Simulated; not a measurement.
**BN: a frozen normal mode**

Aim: for BN, trace the energy along mode 8.

Program: an electronic-structure code. Level of theory: DFT r2SCAN, scalar-relativistic, plane waves, PAW. These are calculated values, not measurements.

2 further runs of the same task are left out: 2 set aside as unsound or not needed.

## 1. The starting structure

It takes space group P6_3mc (No. 186, hexagonal). Conventional cell: a = 2.544 Å, b = 2.544 Å, c = 4.208 Å, α = 90.00°, β = 90.00°, γ = 120.00°. Around B (site symmetry 3m) lie 4 N at 1.56 to 1.58 Å. N (site symmetry 3m) has 4 B at 1.56 to 1.58 Å as nearest neighbours.

Coordinates:

```
B N
1.0
     2.54397    0.00000    0.00000
    -1.27198    2.20314    0.00000
     0.00000    0.00000    8.41549
B N
4 4
Direct
  0.66667 0.33333 0.49990
  0.66667 0.33333 0.99990
  0.33333 0.66667 0.24990
  0.33333 0.66667 0.74990
  0.66667 0.33333 0.31260
  0.66667 0.33333 0.81260
  0.33333 0.66667 0.06260
  0.33333 0.66667 0.56260
```

It goes back to an entry of the Materials Project, which need not be the stable form.

It is built from the cell relaxed beforehand with the same method (5.90 Å³/atom).

## 2. The reference cell

The cell is repeated 2 times, 8 atoms in all. The reference gives a free energy of -2175.8724 eV, pressure 0.00 GPa, largest force 0.000 eV/Å and gap on the mesh 5.75 eV. It was computed beforehand with the settings of the runs below.

## 3. The scan: a frozen normal mode

Mode 8 of the phonon run on this cell, counted from the lowest, is frozen in: each atom moves by x times its row below, so x is the largest displacement.

```
atom      ux      uy     uz
  B1   0.663   0.663  0.000
  B2   0.663   0.663  0.000
  B3  -0.663  -0.663  0.000
  B4  -0.663  -0.663  0.000
  N5  -0.707  -0.707  0.000
  N6  -0.707  -0.707  0.000
  N7   0.707   0.707  0.000
  N8   0.707   0.707  0.000
```

## 4. At x = -0.300 Å

File input.yaml:

```yaml
crystal:
  lattice:
    - [2.5439665234, 0.0, 0.0]
    - [-1.2719832617, 2.2031396356, 0.0]
    - [0.0, 0.0, 8.4154898692]
  atoms:
    - { symbol: B, position: [0.5432828586, 0.243010117, 0.4998997955] }
    - { symbol: B, position: [0.5432828586, 0.243010117, 0.9998997955] }
    - { symbol: B, position: [0.4567171414, 0.756989883, 0.2498997955] }
    - { symbol: B, position: [0.4567171414, 0.756989883, 0.7498997955] }
    - { symbol: "N", position: [0.7981961182, 0.4296195745, 0.3126002045] }
    - { symbol: "N", position: [0.7981961182, 0.4296195745, 0.8126002045] }
    - { symbol: "N", position: [0.2018038818, 0.5703804255, 0.0626002045] }
    - { symbol: "N", position: [0.2018038818, 0.5703804255, 0.5626002045] }
basis:
  ecutwfc: 500
kpoints:
  mp_grid: { grid: [12, 12, 4] }
hamiltonian:
  xc: r2scan
scf:
  occupations: { method: gaussian, width: 0.05 }
output:
  forces: true
  stress: true
  eigenvalues: true
```

Started as:

```bash
$ dft run input.yaml --threads 2 --pin off --max-ram 5120MiB --backend cpu --events-out ev --progress --plain --runs-dir out
```

The log of the run, cut to the lines that bear on the results:

```text
Warning: RAYON_NUM_THREADS=2 ignored (pool sized by the plan → 2); use --threads N
[...]
Pseudopotentials: kind: paw
Pseudopotential: B, paw, valence charge 3, recommended cutoff 500 eV (meta_gga), B.paw
Pseudopotential: N, paw, valence charge 5, recommended cutoff 500 eV (meta_gga), N.paw
Functional definition: r2SCAN
[...]
Crystal: 8 atoms, lattice volume = 47.166 Å³
Basis set: ecut = 500 eV, 1195 PW (Γ), exchange–correlation on 80×80×256 points (64 copies of the dense FFT grid, shifted against one another)
Bands: 24, of which v1, the nominal top of the filled ones, is band 16 counted from 1 (15 counted from 0)
Symmetry: 4 space group operations
Space group: P21 (ITA 4), of the structure as read, at distance tolerance 3.6e-5 Å
k-points: 222 of 576 (time reversal used)
[...]
SCF iter   1: F=—  HF=-2171.764477 eV  |F-HF|=—  |Δ(HF+E_count)|=         —  Δρ=1.07e-2  dr2=3.55e-2  dr2_τ=1.19e0  ethr=1.77e-3  ⟨swp⟩=6.0  Hψ=26341  notcnv=0  defer=63
[...]
SCF iter   6: F=-2172.146218 eV  HF=-2172.146218 eV  |F-HF|=1.04e-8  |Δ(HF+E_count)|=   1.49e-8  Δρ=7.50e-6  dr2=1.91e-8  dr2_τ=2.35e-9  ethr=3.13e-10  ⟨swp⟩=9.0  Hψ=24260  notcnv=0
[...]
SCF converged after 6 iterations
Free energy (F): -2172.146218 eV
[...]
E sigma→0 (E₀):  -2172.146218 eV
Fermi energy:    13.916944 eV
[...]
--- Forces (eV/Å), atoms counted from 1 ---
  atom   1  B      1.25531344     1.60722788     0.45258810
  atom   2  B      1.25531344     1.60722788     0.45258810
  atom   3  B     -1.25531344    -1.60722788     0.45258810
  atom   4  B     -1.25531344    -1.60722788     0.45258810
  atom   5  N     -3.29085412    -2.67116620    -0.45259507
  atom   6  N     -3.29085412    -2.67116620    -0.45259507
  atom   7  N      3.29085412     2.67116620    -0.45259507
  atom   8  N      3.29085412     2.67116620    -0.45259507
[...]
--- Stress (GPa, compression-positive) ---
        0.937969      -3.588406       0.000000
       -3.588390     -18.689145       0.000000
        0.000000       0.000000      19.531021
  P = ⅓ Tr σ = 0.5933 GPa (5.933 kbar)
--- Band table (eV; the first three rows and the last of 222) ---
  k-point 0: bands = ["-10.1946", "-8.6518", "-8.6518", "-5.8472", "0.1981", "5.7379", "5.7379", "9.3800", "9.9103", "9.9423", "9.9423", "10.2448", "10.2521", "10.2521", "10.7814", "12.0894", "19.8958", "20.0331", "20.6412", "20.6412", "20.8940", "21.2106", "21.5778"]
[...]
```

Run time: 10 s. Hardware: 2 threads of Intel Xeon 6975P-C (Granite Rapids), shared host; peak memory 0.68 GiB.

## 5. Point x = 0.225 Å

File input.yaml:

```yaml
crystal:
  lattice:
    - [2.5439665234, 0.0, 0.0]
    - [-1.2719832617, 2.2031396356, 0.0]
    - [0.0, 0.0, 8.4154898692]
  atoms:
    - { symbol: B, position: [0.7592045227, 0.4010757456, 0.4998997955] }
    - { symbol: B, position: [0.7592045227, 0.4010757456, 0.9998997955] }
    - { symbol: B, position: [0.2407954773, 0.5989242544, 0.2498997955] }
    - { symbol: B, position: [0.2407954773, 0.5989242544, 0.7498997955] }
    - { symbol: "N", position: [0.568019578, 0.2611186524, 0.3126002045] }
    - { symbol: "N", position: [0.568019578, 0.2611186524, 0.8126002045] }
    - { symbol: "N", position: [0.431980422, 0.7388813476, 0.0626002045] }
    - { symbol: "N", position: [0.431980422, 0.7388813476, 0.5626002045] }
basis:
  ecutwfc: 500
kpoints:
  mp_grid: { grid: [12, 12, 4] }
hamiltonian:
  xc: r2scan
scf:
  occupations: { method: gaussian, width: 0.05 }
output:
  forces: true
  stress: true
  eigenvalues: true
```

Started as:

```bash
$ dft run input.yaml --threads 2 --pin off --max-ram 5120MiB --backend cpu --events-out ev --progress --plain --runs-dir out
```

The log of the run, cut to the lines that bear on the results:

```text
[...]
SCF converged after 7 iterations
Free energy (F): -2173.819385 eV
[...]
E sigma→0 (E₀):  -2173.819385 eV
Fermi energy:    13.737638 eV
[...]
--- Forces (eV/Å), atoms counted from 1 ---
  atom   1  B     -1.51321862    -1.29066615     0.22796739
  atom   2  B     -1.51321862    -1.29066615     0.22796739
  atom   3  B      1.51321862     1.29066615     0.22796739
  atom   4  B      1.51321862     1.29066615     0.22796739
  atom   5  N      1.67984543     1.99967817    -0.22799913
  atom   6  N      1.67984543     1.99967817    -0.22799913
  atom   7  N     -1.67984543    -1.99967817    -0.22799913
  atom   8  N     -1.67984543    -1.99967817    -0.22799913
[...]
--- Stress (GPa, compression-positive) ---
      -11.822199     -14.574416       0.000000
      -14.574406       1.852687       0.000000
        0.000000       0.000000       7.759284
  P = ⅓ Tr σ = -0.7367 GPa (-7.367 kbar)
--- Band table (eV; the first three rows and the last of 222) ---
  k-point 0: bands = ["-10.2228", "-8.7005", "-8.7005", "-5.9443", "0.0874", "5.5221", "5.5221", "8.9949", "9.6815", "9.9926", "9.9926", "10.1026", "10.1026", "10.4488", "11.3049", "11.5389", "19.8084", "20.1517", "20.2335", "20.4545", "20.4545", "20.8254", "21.8760"]
[...]
```

Wall time 11 s (2 threads of Intel Xeon 6975P-C (Granite Rapids), shared host); peak memory 0.69 GiB.

## 6. At x = -0.150 Å

File input.yaml:

```yaml
crystal:
  lattice:
    - [2.5439665234, 0.0, 0.0]
    - [-1.2719832617, 2.2031396356, 0.0]
    - [0.0, 0.0, 8.4154898692]
  atoms:
    - { symbol: B, position: [0.6049747626, 0.2881717252, 0.4998997955] }
    - { symbol: B, position: [0.6049747626, 0.2881717252, 0.9998997955] }
    - { symbol: B, position: [0.3950252374, 0.7118282748, 0.2498997955] }
    - { symbol: B, position: [0.3950252374, 0.7118282748, 0.7498997955] }
    - { symbol: "N", position: [0.7324313924, 0.3814764539, 0.3126002045] }
    - { symbol: "N", position: [0.7324313924, 0.3814764539, 0.8126002045] }
    - { symbol: "N", position: [0.2675686076, 0.6185235461, 0.0626002045] }
    - { symbol: "N", position: [0.2675686076, 0.6185235461, 0.5626002045] }
basis:
  ecutwfc: 500
kpoints:
  mp_grid: { grid: [12, 12, 4] }
hamiltonian:
  xc: r2scan
scf:
  occupations: { method: gaussian, width: 0.05 }
output:
  forces: true
  stress: true
  eigenvalues: true
  write_density: true
  write_potential: true
  elf: true
  volumetric_format: npy
```

Started as:

```bash
$ dft run input.yaml --threads 2 --pin off --max-ram 5120MiB --backend cpu --events-out ev --progress --plain --runs-dir out
```

The log of the run:

```text
Warning: RAYON_NUM_THREADS=2 ignored (pool sized by the plan → 2); use --threads N
Engine: dft, x86_64-unknown-linux-gnu
[... 4 set-up lines as earlier in the session ...]
  parameter k0 = 0.174
  parameter k1 = 0.065
  parameter a1 = 4.9479
  exchange = r2scan_x(k0 = k0, k1 = k1, a1 = a1)
  correlation = r2scan_c
Crystal: 8 atoms, lattice volume = 47.166 Å³
Basis set: ecut = 500 eV, 1195 PW (Γ), exchange–correlation on 80×80×256 points (64 copies of the dense FFT grid, shifted against one another)
Bands: 24, of which v1, the nominal top of the filled ones, is band 16 counted from 1 (15 counted from 0)
[... 2 set-up lines as earlier in the session ...]
k-points: 222 of 576 (time reversal used)
Non-local potential: B, projectors of the file, l = 0: 2, l = 1: 2, l = 2: 1
Non-local potential: N, projectors of the file, l = 0: 2, l = 1: 2, l = 2: 1
PAW form: soft (Blöchl's): semilocal exchange-correlation on the pseudo side does not see the compensation charge
PAW frozen core: B, regenerated for the run's functional (the file was generated under x = pbe(κ = 0.804, μ = 0.2195149727645171), c = pbe(β = 0.06672455060314922))
PAW frozen core: N, regenerated for the run's functional (the file was generated under x = pbe(κ = 0.804, μ = 0.2195149727645171), c = pbe(β = 0.06672455060314922))
PAW one-centre angular grid: B, 302 points (default); XC on 160 Gauss nodes
PAW one-centre angular grid: N, 302 points (default); XC on 160 Gauss nodes
Initial density: superposition of atomic densities (neutral atoms: chi_scale 0, normalization atom), corrected by the library's trained network
Initial wavefunctions: pseudopotential atomic-orbital guess
Functional: x = r2scan, c = r2scan; τ floored in thin density (d = 2e-4 eV/Å³)
SCF iter   1: F=—  HF=-2174.561796 eV  |F-HF|=—  |Δ(HF+E_count)|=         —  Δρ=1.02e-2  dr2=3.15e-2  dr2_τ=1.26e0  ethr=1.77e-3  ⟨swp⟩=6.0  Hψ=26862  notcnv=0  defer=87
preconditioner: auto → none  [insulator: Δε(μ)=5.414 eV  Ē_g=18.577 eV  σ=0.050 eV  W_gap=1.00  n_scr=6 (ndim 8)  ℏωp=30.6 eV  f_vac=0.000  D(μ)=0.00/eV (n_scr^D=0)  ε∞_Penn≈3.7]
SCF iter   2: F=—  HF=-2174.940583 eV  |F-HF|=—  |Δ(HF+E_count)|=   3.79e-1  Δρ=6.56e-3  dr2=8.14e-3  dr2_τ=4.64e-4  ethr=9.86e-5  ⟨swp⟩=3.0  Hψ=12576  notcnv=0  defer=687
SCF iter   3: F=—  HF=-2174.941340 eV  |F-HF|=—  |Δ(HF+E_count)|=   7.57e-4  Δρ=4.54e-4  dr2=5.86e-5  dr2_τ=7.22e-5  ethr=2.54e-5  ⟨swp⟩=2.9  Hψ=8969  notcnv=0  defer=687
SCF iter   4: F=—  HF=-2174.941392 eV  |F-HF|=—  |Δ(HF+E_count)|=   5.21e-5  Δρ=1.17e-4  dr2=2.65e-6  dr2_τ=2.43e-7  ethr=1.83e-7  ⟨swp⟩=2.0  Hψ=7993  notcnv=0  defer=687
SCF iter   5: F=—  HF=-2174.941394 eV  |F-HF|=—  |Δ(HF+E_count)|=   1.73e-6  Δρ=2.57e-5  dr2=1.35e-7  dr2_τ=2.11e-8  ethr=8.28e-9  ⟨swp⟩=2.6  Hψ=7804  notcnv=0  defer=687
SCF iter   6: F=-2174.941394 eV  HF=-2174.941394 eV  |F-HF|=1.96e-9  |Δ(HF+E_count)|=   6.09e-8  Δρ=6.60e-6  dr2=6.66e-9  dr2_τ=7.90e-10  ethr=3.13e-10  ⟨swp⟩=13.1  Hψ=34608  notcnv=0
SCF 1 converged in 6 iterations: F = -2174.941394 eV  dr2 = 6.66e-9
SCF converged after 6 iterations
Free energy (F): -2174.941394 eV
Harris-Foulkes:  -2174.941394 eV  (|F-HF|=1.96e-9)
Internal energy: -2174.941394 eV  (E = F + TS)
E sigma→0 (E₀):  -2174.941394 eV
Fermi energy:    13.957916 eV
--- Per-component energies (eV) ---
  E_band       = 90.715500
  E_kinetic    = 742.948532
  E_local      = -697.025283  (includes V_loc(G=0)·N_el)
  E_nonlocal   = 223.581656
  E_hartree    = 198.154069
  E_xc         = -369.049199
  E_vxc        = -510.779823  (∫ρ·V_xc dr)
  E_paw        = -837.628621  (= ΣΔE_a)
  E_vpaw       = -92.283701  (= ΣTr[D̂ρ^β])
  E_aug_tail   = 0.000073  (compensation charges beyond the density's cutoff)
  E_vtau       = 27.966720  (kinetic-family band-sum trace: ∫τ·v_τ [+ j·A + Jᵃ·Aᵃ] dr)
  E_ewald      = -1435.730595
  E_core_change = -0.192027  (= ΣΔE_core)
  E_smearing   = -0.000000  (= −TS)
  E_closure    = -0.000000  (closes the sum)
  Σ components = -2174.941394   (vs F -2174.941394, Δ=0.00e0)
--- Forces (eV/Å), atoms counted from 1 ---
  atom   1  B      0.81052566     0.91395505     0.05721688
  atom   2  B      0.81052566     0.91395505     0.05721688
  atom   3  B     -0.81052566    -0.91395505     0.05721688
  atom   4  B     -0.81052566    -0.91395505     0.05721688
  atom   5  N     -1.46232718    -1.32926003    -0.05725431
  atom   6  N     -1.46232718    -1.32926003    -0.05725431
  atom   7  N      1.46232718     1.32926003    -0.05725431
  atom   8  N      1.46232718     1.32926003    -0.05725431
  max |Σ_I F_I| component: 1.50e-4 eV/Å
--- Stress (GPa, compression-positive) ---
        2.176069       0.733416       0.000000
        0.733426      -6.395394       0.000000
        0.000000       0.000000       2.993692
  P = ⅓ Tr σ = -0.4085 GPa (-4.085 kbar)
--- Band table (eV; the first three rows and the last of 222) ---
  k-point 0: bands = ["-10.2627", "-8.7469", "-8.7469", "-5.9966", "-0.0334", "5.3723", "5.3723", "9.0007", "9.3222", "9.9520", "9.9520", "10.0728", "10.0728", "10.8656", "11.1487", "11.2380", "19.7725", "20.3994", "20.7959", "21.0734", "21.0734", "21.7909", "21.7909", "21.9583"]
  k-point 1: bands = ["-10.1649", "-9.3960", "-7.9578", "-6.3336", "0.4790", "3.4642", "7.3337", "9.0593", "9.3743", "9.5860", "9.7783", "10.3302", "10.4074", "10.6723", "10.8003", "11.0464", "19.9019", "20.7026", "20.7063", "20.8463", "21.2388", "21.3228", "22.0229", "22.1042"]
  k-point 2: bands = ["-9.8737", "-9.8737", "-7.0983", "-7.0983", "1.7632", "1.7632", "9.0376", "9.0376", "9.4077", "9.4077", "9.5673", "9.5673", "10.6153", "10.6153", "10.7710", "10.7710", "20.2524", "20.2524", "21.0106", "21.0106", "21.1501", "21.1501", "22.0938", "22.0938"]
  k-point 221: bands = ["-5.9421", "-5.9421", "-4.6838", "-4.6838", "0.6468", "0.6468", "2.1381", "2.1381", "5.3337", "5.3337", "6.4415", "6.4415", "8.0857", "8.0857", "8.2917", "8.2917", "18.1929", "18.1929", "18.7627", "18.7627", "22.6555", "22.6555", "23.0657", "23.0657"]
```

Wall time 14 s (2 threads of Intel Xeon 6975P-C (Granite Rapids), shared host); peak memory 0.71 GiB.

Density in a lattice plane of the grid's cell (edges 2.54 and 8.42 Å, at 0.288 of the third edge), which holds B.

Ten even steps from ' ' (0.14 e/Å³) to '@' (3.45 e/Å³):
```
        ......  
        ::----..
..    ..==%%##==
..    ..++@@@@++
..    ..::====::
                
                
......        ..
::::::........::
..........  ....
        ......  
        ::----..
..    ..==%%%%==
..    ..++@@@@++
..    ..::====::
                
                
......        ..
::::::::......::
..........  ....
```
Columns run along the first of these edges and rows up along the second, over one cell in 8 and 20 even steps from the bottom left corner. Atoms in the plane (fractional): B at (0.60, 0.50), B at (0.60, 1.00).

ELF in the same plane.

Values, 12 rows by 6 columns:
```
0.15 0.06 0.27 0.74 0.88 0.64
0.63 0.15 0.45 0.67 0.38 0.64
0.54 0.20 0.49 0.76 0.74 0.74
0.17 0.28 0.14 0.07 0.07 0.07
0.71 0.67 0.61 0.33 0.26 0.61
0.62 0.64 0.65 0.12 0.02 0.50
0.14 0.05 0.26 0.76 0.90 0.65
0.63 0.15 0.45 0.68 0.38 0.63
0.54 0.20 0.49 0.76 0.74 0.73
0.16 0.28 0.13 0.07 0.07 0.07
0.70 0.67 0.60 0.32 0.25 0.60
0.64 0.65 0.67 0.11 0.02 0.50
```
Columns run along the first of these edges and rows up along the second, over one cell in 6 and 12 even steps from the bottom left corner. Atoms in the plane (fractional): B at (0.60, 0.50), B at (0.60, 1.00).

Both are smooth fields of the valence electrons: close to the nuclei they are not physical.

Maxima of ELF outside the ion cores: 0.93 on the B–N line, 0.8 Å from B.

## 7. x = 0.075 Å

File input.yaml:

```yaml
crystal:
  lattice:
    - [2.5439665234, 0.0, 0.0]
    - [-1.2719832617, 2.2031396356, 0.0]
    - [0.0, 0.0, 8.4154898692]
  atoms:
    - { symbol: B, position: [0.6975126187, 0.3559141374, 0.4998997955] }
    - { symbol: B, position: [0.6975126187, 0.3559141374, 0.9998997955] }
    - { symbol: B, position: [0.3024873813, 0.6440858626, 0.2498997955] }
    - { symbol: B, position: [0.3024873813, 0.6440858626, 0.7498997955] }
    - { symbol: "N", position: [0.6337843038, 0.309261773, 0.3126002045] }
    - { symbol: "N", position: [0.6337843038, 0.309261773, 0.8126002045] }
    - { symbol: "N", position: [0.3662156962, 0.690738227, 0.0626002045] }
    - { symbol: "N", position: [0.3662156962, 0.690738227, 0.5626002045] }
basis:
  ecutwfc: 500
kpoints:
  mp_grid: { grid: [12, 12, 4] }
hamiltonian:
  xc: r2scan
scf:
  occupations: { method: gaussian, width: 0.05 }
output:
  forces: true
  stress: true
  eigenvalues: true
```

Started as:

```bash
$ dft run input.yaml --threads 2 --pin off --max-ram 5120MiB --backend cpu --events-out ev --progress --plain --runs-dir out
```

The log of the run, cut to the lines that bear on the results:

```text
[...]
SCF converged after 6 iterations
Free energy (F): -2175.641543 eV
[...]
E sigma→0 (E₀):  -2175.641543 eV
Fermi energy:    14.081051 eV
[...]
--- Forces (eV/Å), atoms counted from 1 ---
  atom   1  B     -0.49357190    -0.46663437     0.01233492
  atom   2  B     -0.49357190    -0.46663437     0.01233492
  atom   3  B      0.49357190     0.46663437     0.01233492
  atom   4  B      0.49357190     0.46663437     0.01233492
  atom   5  N      0.62150584     0.65285873    -0.01235196
  atom   6  N      0.62150584     0.65285873    -0.01235196
  atom   7  N     -0.62150584    -0.65285873    -0.01235196
  atom   8  N     -0.62150584    -0.65285873    -0.01235196
[...]
--- Stress (GPa, compression-positive) ---
       -2.549440      -2.920856       0.000000
       -2.920856       1.499456       0.000000
        0.000000       0.000000       0.577347
  P = ⅓ Tr σ = -0.1575 GPa (-1.575 kbar)
--- Band table (eV; the first three rows and the last of 222) ---
  k-point 0: bands = ["-10.2829", "-8.7749", "-8.7749", "-6.0393", "-0.1005", "5.2709", "5.2709", "8.9286", "9.1374", "9.9678", "9.9678", "10.0070", "10.0070", "11.0036", "11.0180", "11.2932", "20.0621", "20.3921", "20.5043", "21.2553", "21.2553", "21.7203", "21.9361"]
[...]
```

Run time: 12 s. Hardware: 2 threads of Intel Xeon 6975P-C (Granite Rapids), shared host; peak memory 0.69 GiB.

## 8. Point x = 0.300 Å

File input.yaml:

```yaml
crystal:
  lattice:
    - [2.5439665234, 0.0, 0.0]
    - [-1.2719832617, 2.2031396356, 0.0]
    - [0.0, 0.0, 8.4154898692]
  atoms:
    - { symbol: B, position: [0.7900504747, 0.4236565497, 0.4998997955] }
    - { symbol: B, position: [0.7900504747, 0.4236565497, 0.9998997955] }
    - { symbol: B, position: [0.2099495253, 0.5763434503, 0.2498997955] }
    - { symbol: B, position: [0.2099495253, 0.5763434503, 0.7498997955] }
    - { symbol: "N", position: [0.5351372152, 0.2370470921, 0.3126002045] }
    - { symbol: "N", position: [0.5351372152, 0.2370470921, 0.8126002045] }
    - { symbol: "N", position: [0.4648627848, 0.7629529079, 0.0626002045] }
    - { symbol: "N", position: [0.4648627848, 0.7629529079, 0.5626002045] }
basis:
  ecutwfc: 500
kpoints:
  mp_grid: { grid: [12, 12, 4] }
hamiltonian:
  xc: r2scan
scf:
  occupations: { method: gaussian, width: 0.05 }
output:
  forces: true
  stress: true
  eigenvalues: true
```

Started as:

```bash
$ dft run input.yaml --threads 2 --pin off --max-ram 5120MiB --backend cpu --events-out ev --progress --plain --runs-dir out
```

The log of the run, cut to the lines that bear on the results:

```text
Warning: RAYON_NUM_THREADS=2 ignored (pool sized by the plan → 2); use --threads N
[...]
[... 4 set-up lines as earlier in the session ...]
[...]
Crystal: 8 atoms, lattice volume = 47.166 Å³
Basis set: ecut = 500 eV, 1195 PW (Γ), exchange–correlation on 80×80×256 points (64 copies of the dense FFT grid, shifted against one another)
Bands: 24, of which v1, the nominal top of the filled ones, is band 16 counted from 1 (15 counted from 0)
[... 2 set-up lines as earlier in the session ...]
k-points: 222 of 576 (time reversal used)
[...]
SCF converged after 7 iterations
Free energy (F): -2172.302346 eV
[...]
E sigma→0 (E₀):  -2172.302346 eV
Fermi energy:    13.443216 eV
[...]
--- Forces (eV/Å), atoms counted from 1 ---
  atom   1  B     -1.92058594    -1.54727285     0.53082264
  atom   2  B     -1.92058594    -1.54727285     0.53082264
  atom   3  B      1.92058594     1.54727285     0.53082264
  atom   4  B      1.92058594     1.54727285     0.53082264
  atom   5  N      2.01838844     2.63035534    -0.53086103
  atom   6  N      2.01838844     2.63035534    -0.53086103
  atom   7  N     -2.01838844    -2.63035534    -0.53086103
  atom   8  N     -2.01838844    -2.63035534    -0.53086103
[...]
--- Stress (GPa, compression-positive) ---
      -18.382872     -22.626893       0.000000
      -22.626886       0.728135       0.000000
        0.000000       0.000000      16.233865
  P = ⅓ Tr σ = -0.4736 GPa (-4.736 kbar)
--- Band table (eV; the first three rows and the last of 222) ---
[... band rows left out ...]
[...]
```

It took 12 s on 2 threads of Intel Xeon 6975P-C (Granite Rapids), shared host; peak memory 0.69 GiB.

(Part 1 of 2 ends here.)
